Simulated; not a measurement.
# Ta2S2N: one candidate of a structure search, part 3 of 3

The task: take a trial cell of Ta2S2N to zero force and stress.

DFT PBE, scalar-relativistic, plane waves, PAW. Earlier steps stand in the parts before.

### Step 5. Spin check on a coarse mesh

The input, input.yaml:

```yaml
crystal:
  lattice:
    - [4.1238797903, 0.0, 0.0]
    - [0.0, 4.1238797903, 0.0]
    - [0.0, 0.0, 30.78999544]
  atoms:
    - { symbol: Ta, position: [0.0, 0.5, 0.292302739], spin: 1.0 }
    - { symbol: Ta, position: [0.5, 0.0, 0.292302739], spin: 1.0 }
    - { symbol: S, position: [0.5, 0.5, 0.2400118109] }
    - { symbol: S, position: [0.5, 0.5, 0.344593667] }
    - { symbol: "N", position: [0.0, 0.0, 0.292302739] }
  periodic: [true, true, false]
basis:
  ecutwfc: 420
kpoints:
  mp_grid: { grid: [4, 4, 1] }
hamiltonian:
  xc: pbe
scf:
  occupations: { method: gaussian, width: 0.1 }
  lower_state_search: "off"
output:
  forces: true
  stress: true
  eigenvalues: true
  populations: true
magnetization:
  spin_polarized: true
```

On the command line:

```
> dft run input.yaml --threads 1 --pin off --max-ram 2048MiB --backend cpu --events-out ev --progress --plain --runs-dir out
```

Output (excerpt; [...] marks lines left out):

```text
[...]
SCF converged after 18 iterations
Magnetization: 0.2697 μB (21.6348 up, 21.3652 down)
Absolute magnetization: 0.3116 μB (∫|ρ↑−ρ↓|, with the PAW one-centre terms)
Spin contamination: 0.0022 ħ² per cell (⟨S²⟩ above its minimum at these occupations)
[...]
        0.000000       0.000000       0.000000
  P = ½ c Tr σ = 0.0351 N/m
--- Band table (eV; the first three rows and the last of 12) ---
[...]
  ° read free of the cell's end (the report's vacuum.weakly_bound_levels)
--- Löwdin populations: 5 sites ---
  site symbol       q [e]    m [muB]
     0     Ta     12.2064     0.1291
     1     Ta     12.2064     0.1291
     2      S      6.2959     0.0074
     3      S      6.2959     0.0074
     4      N      5.7296    -0.0103
  spilling = 0.006183 (of n_electrons = 43.000000)
```

Run time: 27 s. Hardware: 1 thread of Arm Neoverse V2, shared host; peak memory 0.76 GiB.

Site by site:

| atom | moment in the atom's sphere (μB) | Löwdin electrons |
| --- | --- | --- |
| Ta1 | 0.04 | 12.21 |
| Ta2 | 0.04 | 12.21 |
| S3 | 0.01 | 6.30 |
| S4 | 0.01 | 6.30 |
| N5 | -0.01 | 5.73 |

The Löwdin counts miss 0.27 of the 43 electrons, which the atomic orbitals do not span, so they are no charges.

The same cell is solved with trial moments on Ta. The largest site moment that stays is 0.04 μB and the cell's total 0.27 μB. The workflow keeps spin only above 0.25 μB on a site, so the next run goes without spin.

### Step 6. Relaxation on the finer mesh

The end of the coarse run is the new start.

The input, input.yaml:

```yaml
crystal:
  lattice:
    - [4.1238797903, 0.0, 0.0]
    - [0.0, 4.1238797903, 0.0]
    - [0.0, 0.0, 30.78999544]
  atoms:
    - { symbol: Ta, position: [0.0, 0.5, 0.292302739] }
    - { symbol: Ta, position: [0.5, 0.0, 0.292302739] }
    - { symbol: S, position: [0.5, 0.5, 0.2400118109] }
    - { symbol: S, position: [0.5, 0.5, 0.344593667] }
    - { symbol: "N", position: [0.0, 0.0, 0.292302739] }
  periodic: [true, true, false]
basis:
  ecutwfc: 420
kpoints:
  mp_grid: { grid: [10, 10, 1] }
hamiltonian:
  xc: pbe
scf:
  occupations: { method: gaussian, width: 0.1 }
output:
  forces: true
  stress: true
  eigenvalues: true
  write_density: true
  write_potential: true
  elf: true
  volumetric_format: npy
relax:
  adjacent_minimum: "off"
  f_tol: 0.01
  max_steps: 80
  cell: { stress_2d_tol: 0.02 }
```

On the command line:

```
> dft run input.yaml --threads 1 --pin off --max-ram 2048MiB --backend cpu --events-out ev --progress --plain --runs-dir out
```

Output:

```text
Warning: RAYON_NUM_THREADS=1 ignored (pool sized by the plan → 1); use --threads N
[... 10 set-up lines as earlier in the session ...]
Crystal: 5 atoms, lattice volume = 523.627 Å³
Basis set: ecut = 420 eV, 10223 PW (Γ), exchange–correlation on 60×60×432 points (8 copies of the dense FFT grid, shifted against one another)
Bands: 27, of which v1, the nominal top of the filled ones, is band 22 counted from 1 (21 counted from 0)
[... 1 set-up line as earlier in the session ...]
Space group: P4/mmm (ITA 123), of the structure as read, at distance tolerance 8.1e-5 Å
k-points: 21 of 100
[... 10 set-up lines as earlier in the session ...]
SCF iter   1: F=—  HF=-22056.467929 eV  |F-HF|=—  |Δ(HF+E_count)|=         —  Δρ=2.93e-3  dr2=8.24e-2  ethr=1.77e-3  ⟨swp⟩=13.4  Hψ=4387  notcnv=0
preconditioner: auto → LDOS  [metal: Δε(μ)=0.076 eV  Ē_g=8.202 eV  σ=0.100 eV  W_gap=0.41  n_scr=52 (ndim 8)  ℏωp=8.4 eV  f_vac=0.792  D(μ)=3.04/eV (n_scr^D=10)  β→1.0]
SCF iter   2: F=—  HF=-22056.457510 eV  |F-HF|=—  |Δ(HF+E_count)|=   1.04e-2  Δρ=1.41e-3  dr2=1.21e-2  ethr=1.92e-4  ⟨swp⟩=3.9  Hψ=1559  notcnv=0  defer=14
SCF iter   3: F=—  HF=-22056.456798 eV  |F-HF|=—  |Δ(HF+E_count)|=   7.12e-4  Δρ=4.08e-4  dr2=1.30e-3  ethr=2.81e-5  ⟨swp⟩=3.2  Hψ=1177  notcnv=0  defer=14
SCF iter   4: F=—  HF=-22056.456793 eV  |F-HF|=—  |Δ(HF+E_count)|=   4.85e-6  Δρ=2.14e-4  dr2=3.24e-4  ethr=3.03e-6  ⟨swp⟩=2.8  Hψ=1057  notcnv=0  defer=14
SCF iter   5: F=—  HF=-22056.456749 eV  |F-HF|=—  |Δ(HF+E_count)|=   4.42e-5  Δρ=9.02e-5  dr2=4.11e-5  ethr=7.53e-7  ⟨swp⟩=3.1  Hψ=1057  notcnv=0  defer=14
SCF iter   6: F=—  HF=-22056.457324 eV  |F-HF|=—  |Δ(HF+E_count)|=   5.75e-4  Δρ=2.43e-5  dr2=2.73e-6  ethr=9.56e-8  ⟨swp⟩=3.2  Hψ=1104  notcnv=0  defer=14
SCF iter   7: F=—  HF=-22056.457327 eV  |F-HF|=—  |Δ(HF+E_count)|=   3.30e-6  Δρ=5.90e-6  dr2=1.94e-7  ethr=6.36e-9  ⟨swp⟩=3.5  Hψ=1348  notcnv=0  defer=14
iter 8 did not close the SCF: its close was put off until two iterations running show no level that it waits for move by more than its bar (scf_convergence_deferred on its scf_iter line)
SCF iter   8: F=-22056.457328 eV  HF=-22056.457328 eV  |F-HF|=5.14e-8  |Δ(HF+E_count)|=   2.08e-7  Δρ=1.53e-6  dr2=1.52e-8  ethr=2.33e-10  ⟨swp⟩=27.2  Hψ=7288  notcnv=0
iter 9 did not close the SCF: its close was put off until two iterations running show no level that it waits for move by more than its bar (scf_convergence_deferred on its scf_iter line)
SCF iter   9: F=-22056.457328 eV  HF=-22056.457328 eV  |F-HF|=1.11e-8  |Δ(HF+E_count)|=   4.65e-8  Δρ=3.70e-7  dr2=7.99e-10  ethr=3.54e-11  ⟨swp⟩=12.0  Hψ=5267  notcnv=0
SCF iter  10: F=-22056.457328 eV  HF=-22056.457328 eV  |F-HF|=1.16e-9  |Δ(HF+E_count)|=   1.02e-8  Δρ=9.24e-8  dr2=2.65e-11  ethr=1.86e-12  ⟨swp⟩=11.2  Hψ=4962  notcnv=0
SCF 1 converged in 10 iterations: F = -22056.457328 eV  dr2 = 2.65e-11
relax step   1: F+E_penalty+E_count = -22056.45732764 eV  Δ(F+E_penalty+E_count) = +0.000e0 eV  max|allowed force component| = 2.196e-2 eV/Å  Δτ_max = 0.0000 Å  P = +0.087 N/m  Ω = 523.627 Å³  fix = [c, alpha, beta]  reactions: c +0.000 N/m  (10 SCF iters, dr2 threshold 1.00e-7 eV, accepted)
Crystal: 5 atoms, lattice volume = 523.853 Å³
[... 2 set-up lines as earlier in the session ...]
iter 1 solved again at ethr=1.78e-7 eV; its pass at ethr=3.10e-3 eV (dr2=7.65e-5 eV) is discarded
SCF iter   1: F=—  HF=-22056.456781 eV  |F-HF|=—  |Δ(HF+E_count)|=         —  Δρ=7.90e-5  dr2=7.43e-5  ethr=1.78e-7  ⟨swp⟩=3.6  Hψ=3847  notcnv=0
preconditioner: auto → LDOS  [metal: Δε(μ)=0.082 eV  Ē_g=8.143 eV  σ=0.100 eV  W_gap=0.44  n_scr=52 (ndim 8)  ℏωp=8.4 eV  f_vac=0.790  D(μ)=2.84/eV (n_scr^D=8)  β→1.0]
SCF iter   2: F=—  HF=-22056.457068 eV  |F-HF|=—  |Δ(HF+E_count)|=   2.87e-4  Δρ=6.14e-5  dr2=2.86e-5  ethr=1.73e-7  ⟨swp⟩=2.6  Hψ=946  notcnv=0
SCF iter   3: F=—  HF=-22056.457322 eV  |F-HF|=—  |Δ(HF+E_count)|=   2.54e-4  Δρ=2.15e-5  dr2=2.99e-6  ethr=6.65e-8  ⟨swp⟩=3.0  Hψ=1118  notcnv=0
SCF iter   4: F=—  HF=-22056.457322 eV  |F-HF|=—  |Δ(HF+E_count)|=   4.66e-7  Δρ=7.53e-6  dr2=4.81e-7  ethr=6.96e-9  ⟨swp⟩=3.2  Hψ=1126  notcnv=0
SCF iter   5: F=—  HF=-22056.457323 eV  |F-HF|=—  |Δ(HF+E_count)|=   1.29e-7  Δρ=2.48e-6  dr2=3.20e-8  ethr=1.12e-9  ⟨swp⟩=2.9  Hψ=1017  notcnv=0
SCF iter   6: F=-22056.457323 eV  HF=-22056.457323 eV  |F-HF|=2.65e-8  |Δ(HF+E_count)|=   1.07e-7  Δρ=8.55e-7  dr2=3.28e-9  ethr=7.01e-11  ⟨swp⟩=19.2  Hψ=6440  notcnv=0
SCF 2 converged in 6 iterations: F = -22056.457323 eV  dr2 = 3.28e-9
relax step   2: F+E_penalty+E_count = -22056.45732270 eV  Δ(F+E_penalty+E_count) = +4.936e-6 eV  max|allowed force component| = 1.711e-2 eV/Å  Δτ_max = 0.0031 Å  P = -0.035 N/m  Ω = 523.853 Å³  energy of the carried Pulay correction = -3.177e-5 eV  fix = [c, alpha, beta]  reactions: c +0.000 N/m  (6 SCF iters, dr2 threshold 3.02e-8 eV, accepted)
Crystal: 5 atoms, lattice volume = 523.848 Å³
iter 1 solved again at ethr=2.79e-8 eV; its pass at ethr=3.10e-3 eV (dr2=1.20e-5 eV) is discarded
SCF iter   1: F=—  HF=-22056.457037 eV  |F-HF|=—  |Δ(HF+E_count)|=         —  Δρ=3.49e-5  dr2=1.20e-5  ethr=2.79e-8  ⟨swp⟩=3.6  Hψ=3681  notcnv=0
preconditioner: auto → LDOS  [metal: Δε(μ)=0.082 eV  Ē_g=8.144 eV  σ=0.100 eV  W_gap=0.44  n_scr=52 (ndim 8)  ℏωp=8.4 eV  f_vac=0.790  D(μ)=2.86/eV (n_scr^D=8)  β→1.0]
SCF iter   2: F=—  HF=-22056.457347 eV  |F-HF|=—  |Δ(HF+E_count)|=   3.10e-4  Δρ=2.32e-5  dr2=4.30e-6  ethr=2.78e-8  ⟨swp⟩=3.2  Hψ=1180  notcnv=0
SCF iter   3: F=—  HF=-22056.457350 eV  |F-HF|=—  |Δ(HF+E_count)|=   2.69e-6  Δρ=9.34e-6  dr2=5.55e-7  ethr=1.00e-8  ⟨swp⟩=3.0  Hψ=1090  notcnv=0
SCF iter   4: F=—  HF=-22056.457350 eV  |F-HF|=—  |Δ(HF+E_count)|=   8.21e-8  Δρ=2.84e-6  dr2=6.91e-8  ethr=1.29e-9  ⟨swp⟩=3.1  Hψ=1079  notcnv=0
SCF iter   5: F=-22056.457350 eV  HF=-22056.457350 eV  |F-HF|=4.27e-8  |Δ(HF+E_count)|=   4.69e-8  Δρ=9.86e-7  dr2=5.11e-9  ethr=4.25e-11  ⟨swp⟩=18.3  Hψ=6238  notcnv=0
SCF 3 converged in 5 iterations: F = -22056.457350 eV  dr2 = 5.11e-9
relax step   3: F+E_penalty+E_count = -22056.45734974 eV  Δ(F+E_penalty+E_count) = -2.704e-5 eV  max|allowed force component| = 2.340e-4 eV/Å  Δτ_max = 0.0016 Å  P = -0.004 N/m  Ω = 523.848 Å³  energy of the carried Pulay correction = -3.111e-5 eV  fix = [c, alpha, beta]  reactions: c +0.000 N/m  (5 SCF iters, dr2 threshold 1.83e-8 eV, accepted)
Initial wavefunctions: pseudopotential atomic-orbital guess (no wavefunctions were taken with the density)
iter 1 solved again at ethr=1.15e-7 eV; its pass at ethr=3.10e-3 eV (dr2=4.92e-5 eV) is discarded
SCF iter   1: F=—  HF=-22056.456814 eV  |F-HF|=—  |Δ(HF+E_count)|=         —  Δρ=3.06e-6  dr2=3.29e-8  ethr=1.15e-7  ⟨swp⟩=7.3  Hψ=7545  notcnv=0
preconditioner: auto → LDOS  [metal: Δε(μ)=0.082 eV  Ē_g=8.144 eV  σ=0.100 eV  W_gap=0.44  n_scr=52 (ndim 8)  ℏωp=8.4 eV  f_vac=0.790  D(μ)=2.85/eV (n_scr^D=8)  β→1.0]
SCF iter   2: F=—  HF=-22056.457377 eV  |F-HF|=—  |Δ(HF+E_count)|=   5.63e-4  Δρ=5.20e-6  dr2=1.40e-7  ethr=7.65e-11  ⟨swp⟩=6.2  Hψ=2321  notcnv=0
SCF iter   3: F=—  HF=-22056.457377 eV  |F-HF|=—  |Δ(HF+E_count)|=   1.27e-8  Δρ=1.76e-6  dr2=5.48e-9  ethr=7.65e-11  ⟨swp⟩=2.8  Hψ=979  notcnv=0
SCF iter   4: F=—  HF=-22056.457377 eV  |F-HF|=—  |Δ(HF+E_count)|=   6.72e-9  Δρ=9.83e-7  dr2=2.96e-9  ethr=1.27e-11  ⟨swp⟩=2.7  Hψ=1029  notcnv=0
SCF iter   5: F=—  HF=-22056.457377 eV  |F-HF|=—  |Δ(HF+E_count)|=   1.52e-8  Δρ=2.64e-7  dr2=2.19e-10  ethr=6.89e-12  ⟨swp⟩=3.0  Hψ=1150  notcnv=0
SCF iter   6: F=—  HF=-22056.457377 eV  |F-HF|=—  |Δ(HF+E_count)|=  5.28e-10  Δρ=1.69e-7  dr2=8.28e-11  ethr=1.00e-12  ⟨swp⟩=2.4  Hψ=986  notcnv=0
SCF iter   7: F=—  HF=-22056.457377 eV  |F-HF|=—  |Δ(HF+E_count)|=  5.13e-10  Δρ=8.42e-8  dr2=2.48e-11  ethr=1.00e-12  ⟨swp⟩=1.5  Hψ=634  notcnv=0
SCF iter   8: F=-22056.457377 eV  HF=-22056.457377 eV  |F-HF|=2.18e-11  |Δ(HF+E_count)|=  7.79e-10  Δρ=1.52e-8  dr2=9.83e-13  ethr=1.00e-12  ⟨swp⟩=14.2  Hψ=4775  notcnv=0
SCF 4 converged in 8 iterations: F = -22056.457377 eV  dr2 = 9.83e-13
relax step   4: F+E_penalty+E_count = -22056.45737679 eV  Δ(F+E_penalty+E_count) = -2.704e-5 eV  max|allowed force component| = 2.525e-4 eV/Å  Δτ_max = 0.0000 Å  P = -0.004 N/m  Ω = 523.848 Å³  fix = [c, alpha, beta]  reactions: c +0.000 N/m  stress off target by 3.68e-3 N/m on what of the cell is left free  SCF on the basis re-selected at this cell (its energy is not comparable with the rows above)  (8 SCF iters)
basis re-selected at this cell: Δ(F+E_penalty+E_count) = -2.704e-5 eV, ΔP = +0.000 N/m vs the last step (what re-selecting the basis moved, of the pressure what is left beyond the Pulay correction that the steps carried, after the strain that the cell walked since its last selection, with what the two solves' SCF thresholds leave and, on support functions, any second-order correction that the steps lacked; it is no measure of the basis error at this ecutwfc). This SCF's stress stands 3.68e-3 N/m from its target on what of the cell is left free (relax.cell.stress_2d_tol is 2.00e-2 N/m) and its largest allowed force component is 2.52e-4 eV/Å (relax.f_tol is 1.00e-2 eV/Å): within both
SCF converged after 8 iterations
Free energy (F): -22056.457377 eV
Harris-Foulkes:  -22056.457377 eV  (|F-HF|=2.18e-11)
Internal energy: -22056.443111 eV  (E = F + TS)
E sigma→0 (E₀):  -22056.450244 eV
Entropy (-TS):   -0.014266 eV (-2.853 meV/atom)
Fermi energy:    -4.867817 eV
--- Per-component energies (eV) ---
  E_band       = -1076.814507
  E_kinetic    = 1076.324694
  E_local      = -66487.459977  (includes V_loc(G=0)·N_el)
  E_nonlocal   = 131.389707
  E_hartree    = 32558.321601
  E_xc         = -690.399235
  E_vxc        = -658.117567  (∫ρ·V_xc dr)
  E_paw        = -18121.510630  (= ΣΔE_a)
  E_vpaw       = -255.594934  (= ΣTr[D̂ρ^β])
  E_aug_tail   = 0.000398  (compensation charges beyond the density's cutoff)
  E_ewald      = 29476.890331
  E_smearing   = -0.014266  (= −TS)
  E_closure    = 0.000000  (closes the sum)
  Σ components = -22056.457377   (vs F -22056.457377, Δ=0.00e0)
--- Forces (eV/Å), atoms counted from 1 ---
  atom   1  Ta    -0.00000000     0.00000000     0.00000000
  atom   2  Ta    -0.00000000    -0.00000000     0.00000000
  atom   3  S      0.00000000     0.00000000    -0.00025247
  atom   4  S      0.00000000     0.00000000     0.00025247
  atom   5  N     -0.00000000     0.00000000     0.00000000
  max |Σ_I F_I| component: 3.88e-23 eV/Å
--- 2D stress c σ (N/m, compression-positive) ---
       -0.003679      -0.000000       0.000000
       -0.000000      -0.003679       0.000000
        0.000000       0.000000       0.000000
  P = ½ c Tr σ = -0.0037 N/m
--- Band table (eV; the first three rows and the last of 21) ---
  k-point 0: bands = ["-73.6616", "-73.5788", "-40.4768", "-40.4768", "-40.3690", "-40.2057", "-39.8062", "-39.8062", "-21.3680", "-19.0219", "-17.7960", "-10.9619", "-9.8328", "-9.8328", "-8.6965", "-8.6965", "-8.2889", "-8.2319", "-7.0878", "-7.0878", "-6.9886", "-5.2582", "-4.6648", "-3.8618", "-3.8618", "-1.7465", "-1.6202"]
  k-point 1: bands = ["-73.6596", "-73.5808", "-40.4668", "-40.4631", "-40.3647", "-40.2094", "-39.8247", "-39.8212", "-21.2697", "-18.9789", "-17.8126", "-10.8915", "-9.9012", "-9.7988", "-9.0160", "-8.7587", "-8.3931", "-8.2094", "-7.6199", "-6.9496", "-6.8067", "-5.1603", "-4.4258", "-3.9823", "-3.6930", "-1.6652", "-1.5395"]
  k-point 2: bands = ["-73.6537", "-73.5867", "-40.4376", "-40.4240", "-40.3525", "-40.2203", "-39.8763", "-39.8638", "-20.9963", "-18.8657", "-17.8558", "-10.6974", "-10.0568", "-9.7857", "-9.7053", "-8.9392", "-8.6182", "-8.5043", "-8.1610", "-6.8755", "-6.1790", "-5.0568", "-4.2901", "-4.0778", "-3.2812", "-1.9528", "-1.6570"]
  k-point 20: bands = ["-73.6198", "-73.6198", "-40.7669", "-40.4379", "-40.2811", "-40.2811", "-39.8215", "-39.6522", "-18.8510", "-18.1665", "-18.0395", "-12.8697", "-12.8697", "-10.5708", "-10.0823", "-10.0823", "-8.7358", "-8.4745", "-8.4745", "-8.1610", "-5.6266", "-5.6266", "-3.2229", "-2.2599", "-1.4736", "-1.1252", "-1.1252"]
--- Relaxed structure (3 steps of the walk, 3 accepted, 1 SCFs on fresh bases) ---
  F+E_penalty+E_count = -22056.45737679 eV   max|allowed force component| = 2.525e-4 eV/Å   (the final SCF, on the basis selected at the relaxed cell)
  cell:  # Å, volume = 523.8482 Å³
    - [4.124752583238147, -1.2317312393379039e-35, 0.0]
    - [-1.2317312393379039e-35, 4.124752583238147, 0.0]
    - [0.0, 0.0, 30.78999544]
  atoms:
    - { symbol: Ta, position: [-3.192512245428911e-38, 0.49999999999999994, 0.29230273898000003] }
    - { symbol: Ta, position: [0.49999999999999994, 1.3283131306873921e-37, 0.29230273898000003] }
    - { symbol: S, position: [0.49999999999999994, 0.49999999999999994, 0.23996107383361745] }
    - { symbol: S, position: [0.49999999999999994, 0.49999999999999994, 0.3446444041263825] }
    - { symbol: N, position: [-9.121463558368358e-39, -5.244841546061806e-38, 0.29230273898000003] }
```

Wall time 98 s (1 thread of Arm Neoverse V2, shared host); peak memory 0.72 GiB.

Relaxation path:

| step | energy from step 1 (eV/cell) | largest force component (eV/Å) | area (Å²) |
| --- | --- | --- | --- |
| 1 | 0.0000 | 0.0220 | 17.006 |
| 2 | 0.0000 | 0.0171 | 17.014 |
| 3 | 0.0000 | 0.0002 | 17.014 |
| 4 | 0.0000 | 0.0003 | 17.014 |

Step 1 is the start. The plane-wave basis is chosen anew at step 4, where the geometry repeats and the energy can jump.

|  | before | after |
| --- | --- | --- |
| a (Å) | 4.124 | 4.125 |
| b (Å) | 4.124 | 4.125 |
| γ (°) | 90.0 | 90.0 |
| area (Å²/atom) | 3.40 | 3.40 |
| thickness between outermost nuclei (Å) | 3.22 | 3.22 |
| shortest distance (Å) | 2.062 | 2.062 |
| layer group | p4/mmm (No. 61) | p4/mmm (No. 61) |

Density in a lattice plane of the grid's cell (edges 4.12 and 30.79 Å, at 0.500 of the third edge), which holds Ta and S.

Values in e/Å³, 12 rows by 6 columns:
```
0.00 0.00 0.00 0.00 0.00 0.00
0.00 0.00 0.00 0.00 0.00 0.00
0.00 0.00 0.00 0.00 0.00 0.00
0.00 0.00 0.00 0.00 0.00 0.00
0.00 0.00 0.00 0.00 0.00 0.00
0.00 0.00 0.00 0.00 0.00 0.00
0.00 0.00 0.00 0.01 0.00 0.00
0.21 0.26 0.95 0.79 0.95 0.26
0.19 0.26 0.97 0.69 0.97 0.26
0.00 0.00 0.00 0.01 0.00 0.00
0.00 0.00 0.00 0.00 0.00 0.00
0.00 0.00 0.00 0.00 0.00 0.00
```
Columns run along the first of these edges and rows up along the second, over one cell in 6 and 12 even steps from the bottom left corner. Atoms in the plane (fractional): Ta at (1.00, 0.29), S at (0.50, 0.24), S at (0.50, 0.34).

ELF in the same plane.

Values, 12 rows by 6 columns:
```
0.00 0.00 0.00 0.00 0.00 0.00
0.00 0.00 0.00 0.00 0.00 0.00
0.00 0.00 0.00 0.00 0.00 0.00
0.00 0.00 0.00 0.00 0.00 0.00
0.00 0.00 0.00 0.00 0.00 0.00
0.00 0.00 0.00 0.00 0.00 0.00
0.00 0.02 0.19 0.32 0.19 0.02
0.22 0.40 0.84 0.27 0.84 0.40
0.22 0.42 0.84 0.21 0.84 0.42
0.00 0.02 0.18 0.29 0.18 0.02
0.00 0.00 0.00 0.00 0.00 0.00
0.00 0.00 0.00 0.00 0.00 0.00
```
Columns run along the first of these edges and rows up along the second, over one cell in 6 and 12 even steps from the bottom left corner. Atoms in the plane (fractional): Ta at (1.00, 0.29), S at (0.50, 0.24), S at (0.50, 0.34).

Both are smooth fields of the valence electrons: close to the nuclei they are not physical.

Outside the cores ELF peaks at 0.94 beside S, off the lines to its neighbours, 1.0 Å from S; 0.84 on the S–Ta line, 0.9 Å from S; 0.83 in the shell around N, 0.6 Å from N.

### Step 7. Summary of results

This closing draws on all 3 parts. Changes of volume or cell count from the first structure of part 1.

```
                                                              quantity                                value
                                symmetry at the end (tolerance 0.05 Å)          layer group p4/mmm (No. 61)
                                                          relaxed cell  a = 4.125 Å, b = 4.125 Å, γ = 90.0°
                                                                  area                         3.40 Å²/atom
                                    thickness between outermost nuclei                               3.22 Å
energy over the elements (uncorrected; H, N, O, F and Cl as molecules)                        -0.76 eV/atom
                                                       gap on the mesh                         none (metal)
```

The layer group p4/mmm (No. 61) is kept, and the area per atom shrinks by 14.4 % from the first guess. It lies below the elements, which doesn't yet make it stable: competing phases were not computed in this session. No finished test with a distortion of lower symmetry is shown, so the end may be a saddle point. The runs treat Ta without spin-orbit coupling. Some metallic runs here have no spin polarisation while others do, so their energies compare only roughly. Other magnetic orders were not searched. The last relaxation has no spin, and with this many d or unpaired electrons a magnetic state may lie lower.
